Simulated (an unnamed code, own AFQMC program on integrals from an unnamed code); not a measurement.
**C₂H₅F₃GeO (singlet): quantum Monte Carlo beside coupled cluster, def2-SVP**

How near does AFQMC come to the top of the ladder for C₂H₅F₃GeO (singlet)?

Computed with the unnamed code, Gaussian basis, and an in-house AFQMC program on its integrals; all values are calculated. Level: def2-SVP, frozen cores.

Plan: PBE (unrestricted); CCSD(T) on RHF; CCSD(T) on RHF; r2SCAN (unrestricted); PBE0 (unrestricted); B3LYP (unrestricted); wB97M-V (unrestricted); B2PLYP (unrestricted); MP2 on RHF; PBE (unrestricted); r2SCAN (unrestricted); PBE0 (unrestricted); B3LYP (unrestricted); wB97M-V (unrestricted); B2PLYP (unrestricted); Phaseless AFQMC, CISD trial on RHF; UHF.

1 further run of the same task is left out (it didn't finish).

**1. What is computed**

The geometry is a PBE0/def2-SVP stationary point (not a proven minimum). No spin-orbit coupling is included. The filled d shell of Ge may be among the frozen orbitals whatever the setting's name suggests; the logs give the count.

12 atoms, charge 0, spin multiplicity 1.

Atoms are counted from 1 here; the program's logs count them from 0.

Bond lengths: F1–C2 1.339 Å, C2–F3 1.331 Å, C2–F4 1.331 Å, C2–C5 1.514 Å, C5–O6 1.385 Å, C5–H8 1.108 Å, C5–H9 1.108 Å, O6–Ge7 1.791 Å, Ge7–H10 1.529 Å, Ge7–H11 1.541 Å, Ge7–H12 1.541 Å. Angles: F1–C2–F3 107.8°, F1–C2–F4 107.8°, F1–C2–C5 109.5°, F3–C2–F4 107.9°, F3–C2–C5 111.9°, F4–C2–C5 111.8°, C2–C5–O6 109.0°, C2–C5–H8 106.7°, C2–C5–H9 106.6°, O6–C5–H8 113.2°, O6–C5–H9 113.4°, H8–C5–H9 107.5°, C5–O6–Ge7 121.2°, O6–Ge7–H10 104.2°, O6–Ge7–H11 108.6°, O6–Ge7–H12 108.2°, H10–Ge7–H11 112.5°, H10–Ge7–H12 112.7° and more.

**2. PBE (unrestricted)**

The input, in.yaml:

```yaml
crystal:
  periodic: [false, false, false]
  atoms:
    - {symbol: F, position_ang: [-1.599903, -1.271452, 2.105996]}
    - {symbol: C, position_ang: [-1.313297, -1.141640, 0.804484]}
    - {symbol: F, position_ang: [-2.435595, -0.808825, 0.170805]}
    - {symbol: F, position_ang: [-0.925651, -2.332130, 0.351483]}
    - {symbol: C, position_ang: [-0.233993, -0.094205, 0.627217]}
    - {symbol: O, position_ang: [0.052065, 0.034000, -0.721937]}
    - {symbol: Ge, position_ang: [1.380566, 1.090249, -1.293170]}
    - {symbol: H, position_ang: [-0.618269, 0.839393, 1.083051]}
    - {symbol: H, position_ang: [0.632606, -0.428660, 1.231019]}
    - {symbol: H, position_ang: [1.376901, 0.908491, -2.811776]}
    - {symbol: H, position_ang: [1.069969, 2.540083, -0.872258]}
    - {symbol: H, position_ang: [2.691702, 0.609496, -0.640813]}
basis:
  gaussian: {orbitals: def2-SVP}
magnetization: {spin_polarized: true, initial_magnetization: 0}
hamiltonian: {xc: {name: PBE}}
output: {orbitals: {seedname: orbitals}}
```

Launch:

```bash
> dft run in.yaml --threads 1 --pin off --events-out ev --progress --plain --max-ram 8192MiB --backend cpu
```

Output:

```text
Functional definition: PBE
  name "PBE"
  cite "Perdew, Burke & Ernzerhof, Phys. Rev. Lett. 77, 3865 (1996) doi:10.1103/PhysRevLett.77.3865"
  parent pbe
  parameter kappa = 0.804
  parameter beta = 0.06672455060314922
  exchange = pbe_x(kappa = kappa, mu = beta*pi^2/3)
  correlation = pbe_c(beta = beta)
1544 factors; their error is unknown
mean field evaluation 1: about -68827.2711 eV, gradient 4.4e1 eV
mean field evaluation 2: about -68799.0791 eV, gradient 9.5e1 eV
mean field evaluation 4: about -68833.8611 eV, gradient 6.1e0 eV
mean field evaluation 8: about -68833.9845 eV, gradient 1.3e-1 eV
mean field evaluation 16: about -68833.8858 eV, gradient 4.7e-4 eV
mean field -68833.88584898 eV, -2529.5986476664 hartree, gradient 2.2e-5 eV, S^2 0.000000; 0 other end points of the search recorded, 0 dependent functions left out
reference -68833.88588213 eV, -2529.5986488845 hartree; 42, 42 occupied and 99, 99 virtual orbitals, 1544 factors
Total energy: -68833.88588213 eV, -2529.5986488845 hartree
```

It took 7 s on 1 thread of AMD EPYC 7R13 (Zen 3), shared host; peak memory 0.73 GiB.

From the report: ⟨S²⟩ of the determinant 0.000 (pure singlet: 0.00).

**3. CCSD(T) on RHF**

Changes to in.yaml since step 2:

```diff
@@ -17,4 +17,3 @@
   gaussian: {orbitals: def2-SVP}
-magnetization: {spin_polarized: true, initial_magnetization: 0}
-hamiltonian: {xc: {name: PBE}}
-output: {orbitals: {seedname: orbitals}}
+magnetization: {spin_polarized: false}
+correlation: {method: ccsd_t, electrons: outside_noble_gas, hamiltonian_folder: ham}
```

Launch:

```bash
> dft run in.yaml --threads 1 --pin off --events-out ev --progress --plain --max-ram 24576MiB --backend cuda --devices 0, --max-vram 18GiB
```

Output:

```text
Functional definition: HF
  name "HF"
  cite "Fock, Z. Phys. 61, 126 (1930) doi:10.1007/BF01340294"
  parent pbe
  exchange = exact_x
  correlation = 0
1381 factors; integrals over basis functions are off by at most 1.4e-3 eV
mean field evaluation 1: about -68747.1237 eV, gradient 4.8e1 eV
mean field evaluation 2: about -68747.2507 eV, gradient 4.8e1 eV
mean field evaluation 4: about -68751.9436 eV, gradient 4.1e0 eV
mean field evaluation 8: about -68752.0006 eV, gradient 3.3e-1 eV
mean field evaluation 16: about -68747.1234 eV, gradient 4.8e1 eV
mean field -68752.00088134 eV, -2526.5894306093 hartree, gradient 2.7e-6 eV, S^2 0.000000; 0 other end points of the search recorded, 0 dependent functions left out
20 core orbitals not correlated, not the lowest: weight in the atoms' cores, before any rotation towards them, 0.992 or more for the frozen orbitals, at most 0.006 for the correlated occupied ones
reference -68752.00088134 eV, -2526.5894306093 hartree; 22, 22 occupied and 99, 99 virtual orbitals, 1381 factors
second order -29.85077480 eV of doubles, -0.00000000 eV of singles
cycle   1  -30.22622613 eV  change   -3.8e-1 eV  update   1.2e-1
cycle   2  -30.93101536 eV  change   -7.0e-1 eV  update   3.4e-2
cycle   3  -31.10663253 eV  change   -1.8e-1 eV  update   1.7e-2
cycle   4  -31.09619345 eV  change    1.0e-2 eV  update   3.3e-3
cycle   5  -31.09511364 eV  change    1.1e-3 eV  update   1.4e-3
cycle   6  -31.09568550 eV  change   -5.7e-4 eV  update   4.0e-4
cycle   7  -31.09542772 eV  change    2.6e-4 eV  update   1.6e-4
cycle   8  -31.09532178 eV  change    1.1e-4 eV  update   4.9e-5
cycle   9  -31.09534615 eV  change   -2.4e-5 eV  update   1.9e-5
perturbative correction -0.68547085 eV, -0.0251905892 hartree
Total energy: -68783.78169835 eV, -2527.7573540924 hartree
```

Run time: 7.5 s. Hardware: 1 × NVIDIA H100 80GB HBM3 with 1 thread of AMD EPYC 7R13 (Zen 3), shared host; peak host memory 0.79 GiB.

From the report: correlation -31.7808 eV; T1 0.012; largest double amplitude 0.02.

This run also writes the integrals to the folder ham.

**4. CCSD(T) on RHF**

Changes to in.yaml since step 3:

```diff
@@ -16,4 +16,4 @@
 basis:
-  gaussian: {orbitals: def2-SVP}
+  gaussian: {orbitals: def2-TZVPP}
 magnetization: {spin_polarized: false}
-correlation: {method: ccsd_t, electrons: outside_noble_gas, hamiltonian_folder: ham}
+correlation: {method: ccsd_t, electrons: outside_noble_gas}
```

Launched as before.

Output:

```text
Functional definition: HF
  name "HF"
  cite "Fock, Z. Phys. 61, 126 (1930) doi:10.1007/BF01340294"
  parent pbe
  exchange = exact_x
  correlation = 0
1931 factors; integrals over basis functions are off by at most 9.1e-4 eV
mean field evaluation 1: about -68769.0210 eV, gradient 5.1e1 eV
mean field evaluation 2: about -68769.3316 eV, gradient 5.1e1 eV
mean field evaluation 4: about -68774.2793 eV, gradient 4.7e0 eV
mean field evaluation 8: about -68774.3522 eV, gradient 4.1e-1 eV
mean field evaluation 16: about -68769.0207 eV, gradient 5.1e1 eV
mean field -68774.35262299 eV, -2527.4108419643 hartree, gradient 4.3e-6 eV, S^2 0.000000; 0 other end points of the search recorded, 0 dependent functions left out
20 core orbitals not correlated, not the lowest: weight in the atoms' cores, before any rotation towards them, 0.991 or more for the frozen orbitals, at most 0.007 for the correlated occupied ones
reference -68774.35262299 eV, -2527.4108419643 hartree; 22, 22 occupied and 262, 262 virtual orbitals, 1931 factors
second order -38.75733931 eV of doubles, -0.00000000 eV of singles
cycle   1  -38.60488189 eV  change    1.5e-1 eV  update   1.3e-1
cycle   2  -39.46928014 eV  change   -8.6e-1 eV  update   3.7e-2
cycle   3  -39.66457645 eV  change   -2.0e-1 eV  update   1.8e-2
cycle   4  -39.63902079 eV  change    2.6e-2 eV  update   3.6e-3
cycle   5  -39.63723504 eV  change    1.8e-3 eV  update   1.6e-3
cycle   6  -39.63880264 eV  change   -1.6e-3 eV  update   4.8e-4
cycle   7  -39.63857887 eV  change    2.2e-4 eV  update   2.0e-4
cycle   8  -39.63842342 eV  change    1.6e-4 eV  update   6.1e-5
cycle   9  -39.63844931 eV  change   -2.6e-5 eV  update   2.4e-5
perturbative correction -1.32662957 eV, -0.0487527375 hartree
Total energy: -68815.31770187 eV, -2528.9162808461 hartree
```

Run time: 12 s. Hardware: 1 × NVIDIA H100 80GB HBM3 with 1 thread of AMD EPYC 7R13 (Zen 3), shared host; peak host memory 0.85 GiB.

From the report: correlation -40.9651 eV; T1 0.012; largest double amplitude 0.02.

**5. r2SCAN (unrestricted)**

Changes to in.yaml since step 4:

```diff
@@ -16,4 +16,4 @@
 basis:
-  gaussian: {orbitals: def2-TZVPP}
-magnetization: {spin_polarized: false}
-correlation: {method: ccsd_t, electrons: outside_noble_gas}
+  gaussian: {orbitals: def2-SVP}
+magnetization: {spin_polarized: true, initial_magnetization: 0}
+hamiltonian: {xc: {name: r2SCAN}}
```

Launch:

```bash
> dft run in.yaml --threads 1 --pin off --events-out ev --progress --plain --max-ram 8192MiB --backend cpu
```

Output:

```text
Functional definition: r2SCAN
  name "r2SCAN"
  cite "Furness, Kaplan, Ning, Perdew & Sun, J. Phys. Chem. Lett. 11, 8208 (2020) doi:10.1021/acs.jpclett.0c02405"
  cite "Furness, Kaplan, Ning, Perdew & Sun, J. Phys. Chem. Lett. 11, 9248 (2020) doi:10.1021/acs.jpclett.0c03077"
  parent r2scan
  parameter k0 = 0.174
  parameter k1 = 0.065
  parameter a1 = 4.9479
  exchange = r2scan_x(k0 = k0, k1 = k1, a1 = a1)
  correlation = r2scan_c
1544 factors; their error is unknown
mean field evaluation 1: about -68843.8993 eV, gradient 4.0e1 eV
mean field evaluation 2: about -68828.9068 eV, gradient 7.4e1 eV
mean field evaluation 4: about -68849.3447 eV, gradient 3.9e0 eV
mean field evaluation 8: about -68849.3020 eV, gradient 1.7e-1 eV
mean field evaluation 16: about -68849.3021 eV, gradient 1.7e-5 eV
mean field -68849.30212939 eV, -2530.1651855221 hartree, gradient 1.7e-5 eV, S^2 0.000000; 0 other end points of the search recorded, 0 dependent functions left out
reference -68849.30213964 eV, -2530.1651858986 hartree; 42, 42 occupied and 99, 99 virtual orbitals, 1544 factors
Total energy: -68849.30213964 eV, -2530.1651858986 hartree
```

Wall time 14 s (1 thread of AMD EPYC 7R13 (Zen 3), shared host); peak memory 0.73 GiB.

From the report: ⟨S²⟩ of the determinant 0.000 (pure singlet: 0.00).

**6. PBE0 (unrestricted)**

Changes to in.yaml since step 5:

```diff
@@ -18,2 +18,3 @@
 magnetization: {spin_polarized: true, initial_magnetization: 0}
-hamiltonian: {xc: {name: r2SCAN}}
+hamiltonian: {xc: {name: PBE0}}
+output: {orbitals: {seedname: orbitals}}
```

Same command.

Output:

```text
Functional definition: PBE0
  name "PBE0"
  cite "Adamo & Barone, J. Chem. Phys. 110, 6158 (1999) doi:10.1063/1.478522"
  cite "Perdew, Burke & Ernzerhof, Phys. Rev. Lett. 77, 3865 (1996) doi:10.1103/PhysRevLett.77.3865"
  parent pbe
  parameter a = 0.25
  parameter kappa = 0.804
  parameter beta = 0.06672455060314922
  exchange = (1 - a)*pbe_x(kappa = kappa, mu = beta*pi^2/3) + a*exact_x
  correlation = pbe_c(beta = beta)
1381 factors; integrals over basis functions are off by at most 1.4e-3 eV
mean field evaluation 1: about -68830.7637 eV, gradient 3.8e1 eV
mean field evaluation 2: about -68824.6620 eV, gradient 5.6e1 eV
mean field evaluation 4: about -68835.4307 eV, gradient 2.2e0 eV
mean field evaluation 8: about -68835.6849 eV, gradient 1.3e-1 eV
mean field evaluation 16: about -68835.6850 eV, gradient 5.1e-5 eV
mean field -68835.68495954 eV, -2529.6647637600 hartree, gradient 5.1e-5 eV, S^2 0.000000; 0 other end points of the search recorded, 0 dependent functions left out
reference -68835.68498440 eV, -2529.6647646736 hartree; 42, 42 occupied and 99, 99 virtual orbitals, 1381 factors
Total energy: -68835.68498440 eV, -2529.6647646736 hartree
```

Wall time 9.5 s (1 thread of AMD EPYC 7R13 (Zen 3), shared host); peak memory 0.73 GiB.

From the report: ⟨S²⟩ of the determinant 0.000 (pure singlet: 0.00).

**7. B3LYP (unrestricted)**

Changes to in.yaml since step 6:

```diff
@@ -18,3 +18,2 @@
 magnetization: {spin_polarized: true, initial_magnetization: 0}
-hamiltonian: {xc: {name: PBE0}}
-output: {orbitals: {seedname: orbitals}}
+hamiltonian: {xc: {name: B3LYP}}
```

The command is unchanged.

Output:

```text
Functional definition: B3LYP
  name "B3LYP"
  cite "Stephens, Devlin, Chabalowski & Frisch, J. Phys. Chem. 98, 11623 (1994) doi:10.1021/j100096a001"
  cite "Becke, Phys. Rev. A 38, 3098 (1988) doi:10.1103/PhysRevA.38.3098"
  cite "Lee, Yang & Parr, Phys. Rev. B 37, 785 (1988) doi:10.1103/PhysRevB.37.785"
  cite "Vosko, Wilk & Nusair, Can. J. Phys. 58, 1200 (1980) doi:10.1139/p80-159"
  parameter a0 = 0.2
  parameter ax = 0.72
  parameter ac = 0.81
  exchange = (1 - a0 - ax)*slater_x + ax*b88_x + a0*exact_x
  correlation = (1 - ac)*vwn_rpa_c + ac*lyp_c
1381 factors; integrals over basis functions are off by at most 1.4e-3 eV
mean field evaluation 1: about -68850.3300 eV, gradient 4.2e1 eV
mean field evaluation 2: about -68839.9022 eV, gradient 6.8e1 eV
mean field evaluation 4: about -68856.0591 eV, gradient 3.0e0 eV
mean field evaluation 8: about -68856.2771 eV, gradient 1.9e-1 eV
mean field evaluation 16: about -68856.2773 eV, gradient 3.6e-5 eV
mean field -68856.27725895 eV, -2530.4215168054 hartree, gradient 3.6e-5 eV, S^2 0.000000; 0 other end points of the search recorded, 0 dependent functions left out
reference -68856.27750721 eV, -2530.4215259289 hartree; 42, 42 occupied and 99, 99 virtual orbitals, 1381 factors
Total energy: -68856.27750721 eV, -2530.4215259289 hartree
```

Run time: 9.5 s. Hardware: 1 thread of AMD EPYC 7R13 (Zen 3), shared host; peak memory 0.73 GiB.

From the report: ⟨S²⟩ of the determinant 0.000 (pure singlet: 0.00).

**8. wB97M-V (unrestricted)**

Changes to in.yaml since step 7:

```diff
@@ -18,2 +18,3 @@
 magnetization: {spin_polarized: true, initial_magnetization: 0}
-hamiltonian: {xc: {name: B3LYP}}
+hamiltonian: {xc: {name: wB97M-V}}
+output: {orbitals: {seedname: orbitals}}
```

The command is unchanged.

Output:

```text
Functional definition: wB97M-V
  name "wB97M-V"
  cite "Mardirossian & Head-Gordon, J. Chem. Phys. 144, 214110 (2016) doi:10.1063/1.4952647"
  cite "Becke, J. Chem. Phys. 107, 8554 (1997) doi:10.1063/1.475007"
  cite "Vydrov & Van Voorhis, J. Chem. Phys. 133, 244103 (2010) doi:10.1063/1.3521275"
  # Of w^i u^j: cxij and so on, Table III.
  parameter omega = 0.3/bohr
  parameter cx = 0.15
  parameter cx01 = 1.007
  parameter cx10 = 0.259
  parameter css00 = 0.443
  parameter css04 = -1.437
  parameter css10 = -4.535
  parameter css20 = -3.390
  parameter css43 = 4.278
  parameter cos00 = 1.000
  parameter cos10 = 1.358
  parameter cos20 = 2.924
  parameter cos21 = -8.812
  parameter cos60 = -1.390
  parameter cos61 = 9.142
  parameter b = 6.0
  parameter c = 0.01
  gx(w, u) = 1 - cx + cx01*u + cx10*w
  gss(w, u) = css00 + css04*u^4 + css10*w + css20*w^2 + css43*w^4*u^3
  gos(w, u) = cos00 + cos10*w + (cos20 + cos21*u)*w^2 + (cos60 + cos61*u)*w^6
  exchange = spin_sum(e_x_unif_sr(omega)*gx(b97_w, b97_u_x)) + cx*exact_x_sr(omega) + exact_x_lr(omega)
  correlation = spin_sum(e_c_pw_mod_same_spin*gss(b97_w, b97_u_same))
      + integral(e_c_pw_mod_opposite_spin*gos(b97_w_opposite, b97_u_opposite)) + vv10(b, c)
1381 factors; integrals over basis functions are off by at most 1.4e-3 eV
327 factors; integrals over basis functions are off by at most 4.8e-6 eV
mean field evaluation 1: about -68843.2172 eV, gradient 3.8e1 eV
mean field evaluation 2: about -68842.9550 eV, gradient 4.1e1 eV
mean field evaluation 4: about -68848.1443 eV, gradient 1.6e0 eV
mean field evaluation 8: about -68848.2961 eV, gradient 6.4e-2 eV
mean field evaluation 16: about -68848.2961 eV, gradient 6.6e-5 eV
mean field -68848.29607698 eV, -2530.1282137780 hartree, gradient 1.8e-5 eV, S^2 0.000000; 0 other end points of the search recorded, 0 dependent functions left out
reference -68848.29611646 eV, -2530.1282152289 hartree; 42, 42 occupied and 99, 99 virtual orbitals, 1381 factors
Total energy: -68848.29611646 eV, -2530.1282152289 hartree
```

Run time: 30 s. Hardware: 1 thread of AMD EPYC 7R13 (Zen 3), shared host; peak memory 0.88 GiB.

From the report: ⟨S²⟩ of the determinant 0.000 (pure singlet: 0.00).

**9. B2PLYP (unrestricted)**

Changes to in.yaml since step 8:

```diff
@@ -18,3 +18,3 @@
 magnetization: {spin_polarized: true, initial_magnetization: 0}
-hamiltonian: {xc: {name: wB97M-V}}
-output: {orbitals: {seedname: orbitals}}
+hamiltonian: {xc: {name: B2PLYP}}
+correlation: {electrons: outside_noble_gas}
```

Same command.

Output:

```text
Functional definition: B2PLYP
  name "B2PLYP"
  cite "Grimme, J. Chem. Phys. 124, 034108 (2006) doi:10.1063/1.2148954"
  cite "Becke, Phys. Rev. A 38, 3098 (1988) doi:10.1103/PhysRevA.38.3098"
  cite "Lee, Yang & Parr, Phys. Rev. B 37, 785 (1988) doi:10.1103/PhysRevB.37.785"
  parameter a = 0.53
  parameter c = 0.27
  exchange = (1 - a)*b88_x + a*exact_x
  correlation = (1 - c)*lyp_c + c*(mp2_os + mp2_ss)
1381 factors; integrals over basis functions are off by at most 1.4e-3 eV
mean field evaluation 1: about -68819.3255 eV, gradient 3.6e1 eV
mean field evaluation 2: about -68819.3959 eV, gradient 3.6e1 eV
mean field evaluation 4: about -68823.6943 eV, gradient 3.8e0 eV
mean field evaluation 8: about -68823.7509 eV, gradient 2.8e-1 eV
mean field evaluation 16: about -68823.7512 eV, gradient 1.2e-4 eV
mean field -68823.75121838 eV, -2529.2262068615 hartree, gradient 2.9e-6 eV, S^2 0.000000; 0 other end points of the search recorded, 0 dependent functions left out
20 core orbitals not correlated, not the lowest: weight in the atoms' cores, before any rotation towards them, 0.989 or more for the frozen orbitals, at most 0.008 for the correlated occupied ones
reference -68823.75137677 eV, -2529.2262126822 hartree; 22, 22 occupied and 99, 99 virtual orbitals, 1381 factors
second order -36.02718626 eV of doubles, -0.00000000 eV of singles
Total energy: -68833.47871706 eV, -2529.5836858444 hartree
```

It took 12 s on 1 thread of AMD EPYC 7R13 (Zen 3), shared host; peak memory 0.73 GiB.

From the report: ⟨S²⟩ of the determinant 0.000 (pure singlet: 0.00).

**10. MP2 on RHF**

Changes to in.yaml since step 9:

```diff
@@ -16,5 +16,4 @@
 basis:
-  gaussian: {orbitals: def2-SVP}
-magnetization: {spin_polarized: true, initial_magnetization: 0}
-hamiltonian: {xc: {name: B2PLYP}}
-correlation: {electrons: outside_noble_gas}
+  gaussian: {orbitals: "def2-QZVPP.json"}
+magnetization: {spin_polarized: false}
+correlation: {method: mp2, electrons: outside_noble_gas}
```

Launch:

```bash
> dft run in.yaml --threads 1 --pin off --events-out ev --progress --plain --max-ram 24576MiB --backend cuda --devices 0, --max-vram 18GiB
```

Output:

```text
Functional definition: HF
  name "HF"
  cite "Fock, Z. Phys. 61, 126 (1930) doi:10.1007/BF01340294"
  parent pbe
  exchange = exact_x
  correlation = 0
3659 factors; integrals over basis functions are off by at most 1.1e-3 eV
mean field evaluation 1: about -68770.7427 eV, gradient 5.2e1 eV
mean field evaluation 2: about -68770.9368 eV, gradient 5.2e1 eV
mean field evaluation 4: about -68775.9770 eV, gradient 4.9e0 eV
mean field evaluation 8: about -68776.0495 eV, gradient 4.0e-1 eV
mean field -68776.05019509 eV, -2527.4732265882 hartree, gradient 2.1e-6 eV, S^2 0.000000; 0 other end points of the search recorded, 0 dependent functions left out
20 core orbitals not correlated, not the lowest: weight in the atoms' cores, before any rotation towards them, 0.991 or more for the frozen orbitals, at most 0.008 for the correlated occupied ones
reference -68776.05019509 eV, -2527.4732265882 hartree; 22, 22 occupied and 539, 539 virtual orbitals, 3659 factors
second order -42.06759211 eV of doubles, -0.00000000 eV of singles
Total energy: -68818.11778719 eV, -2529.0191820838 hartree
```

Wall time 12 s (1 × NVIDIA H100 80GB HBM3 with 1 thread of AMD EPYC 7R13 (Zen 3), shared host); peak host memory 1.2 GiB.

**11. PBE (unrestricted)**

Changes to in.yaml since step 10:

```diff
@@ -16,4 +16,5 @@
 basis:
-  gaussian: {orbitals: "def2-QZVPP.json"}
-magnetization: {spin_polarized: false}
-correlation: {method: mp2, electrons: outside_noble_gas}
+  gaussian: {orbitals: def2-TZVP}
+magnetization: {spin_polarized: true, initial_magnetization: 0}
+hamiltonian: {xc: {name: PBE}}
+output: {orbitals: {seedname: orbitals}}
```

Same command.

Output:

```text
Functional definition: PBE
  name "PBE"
  cite "Perdew, Burke & Ernzerhof, Phys. Rev. Lett. 77, 3865 (1996) doi:10.1103/PhysRevLett.77.3865"
  parent pbe
  parameter kappa = 0.804
  parameter beta = 0.06672455060314922
  exchange = pbe_x(kappa = kappa, mu = beta*pi^2/3)
  correlation = pbe_c(beta = beta)
1557 factors; their error is unknown
mean field evaluation 1: about -68847.4005 eV, gradient 5.1e1 eV
mean field evaluation 2: about -68806.0950 eV, gradient 1.1e2 eV
mean field evaluation 4: about -68855.6463 eV, gradient 8.3e0 eV
mean field evaluation 8: about -68855.8466 eV, gradient 2.5e-1 eV
mean field evaluation 16: about -68855.8099 eV, gradient 5.2e-4 eV
mean field -68855.80990043 eV, -2530.4043416964 hartree, gradient 2.2e-5 eV, S^2 0.000000; 0 other end points of the search recorded, 0 dependent functions left out
reference -68855.80994117 eV, -2530.4043431937 hartree; 42, 42 occupied and 222, 222 virtual orbitals, 1557 factors
Total energy: -68855.80994117 eV, -2530.4043431937 hartree
```

Wall time 13 s (1 × NVIDIA H100 80GB HBM3 with 1 thread of AMD EPYC 7R13 (Zen 3), shared host); peak host memory 0.87 GiB.

From the report: ⟨S²⟩ of the determinant 0.000 (pure singlet: 0.00).

(Part 1 of 2 ends here.)
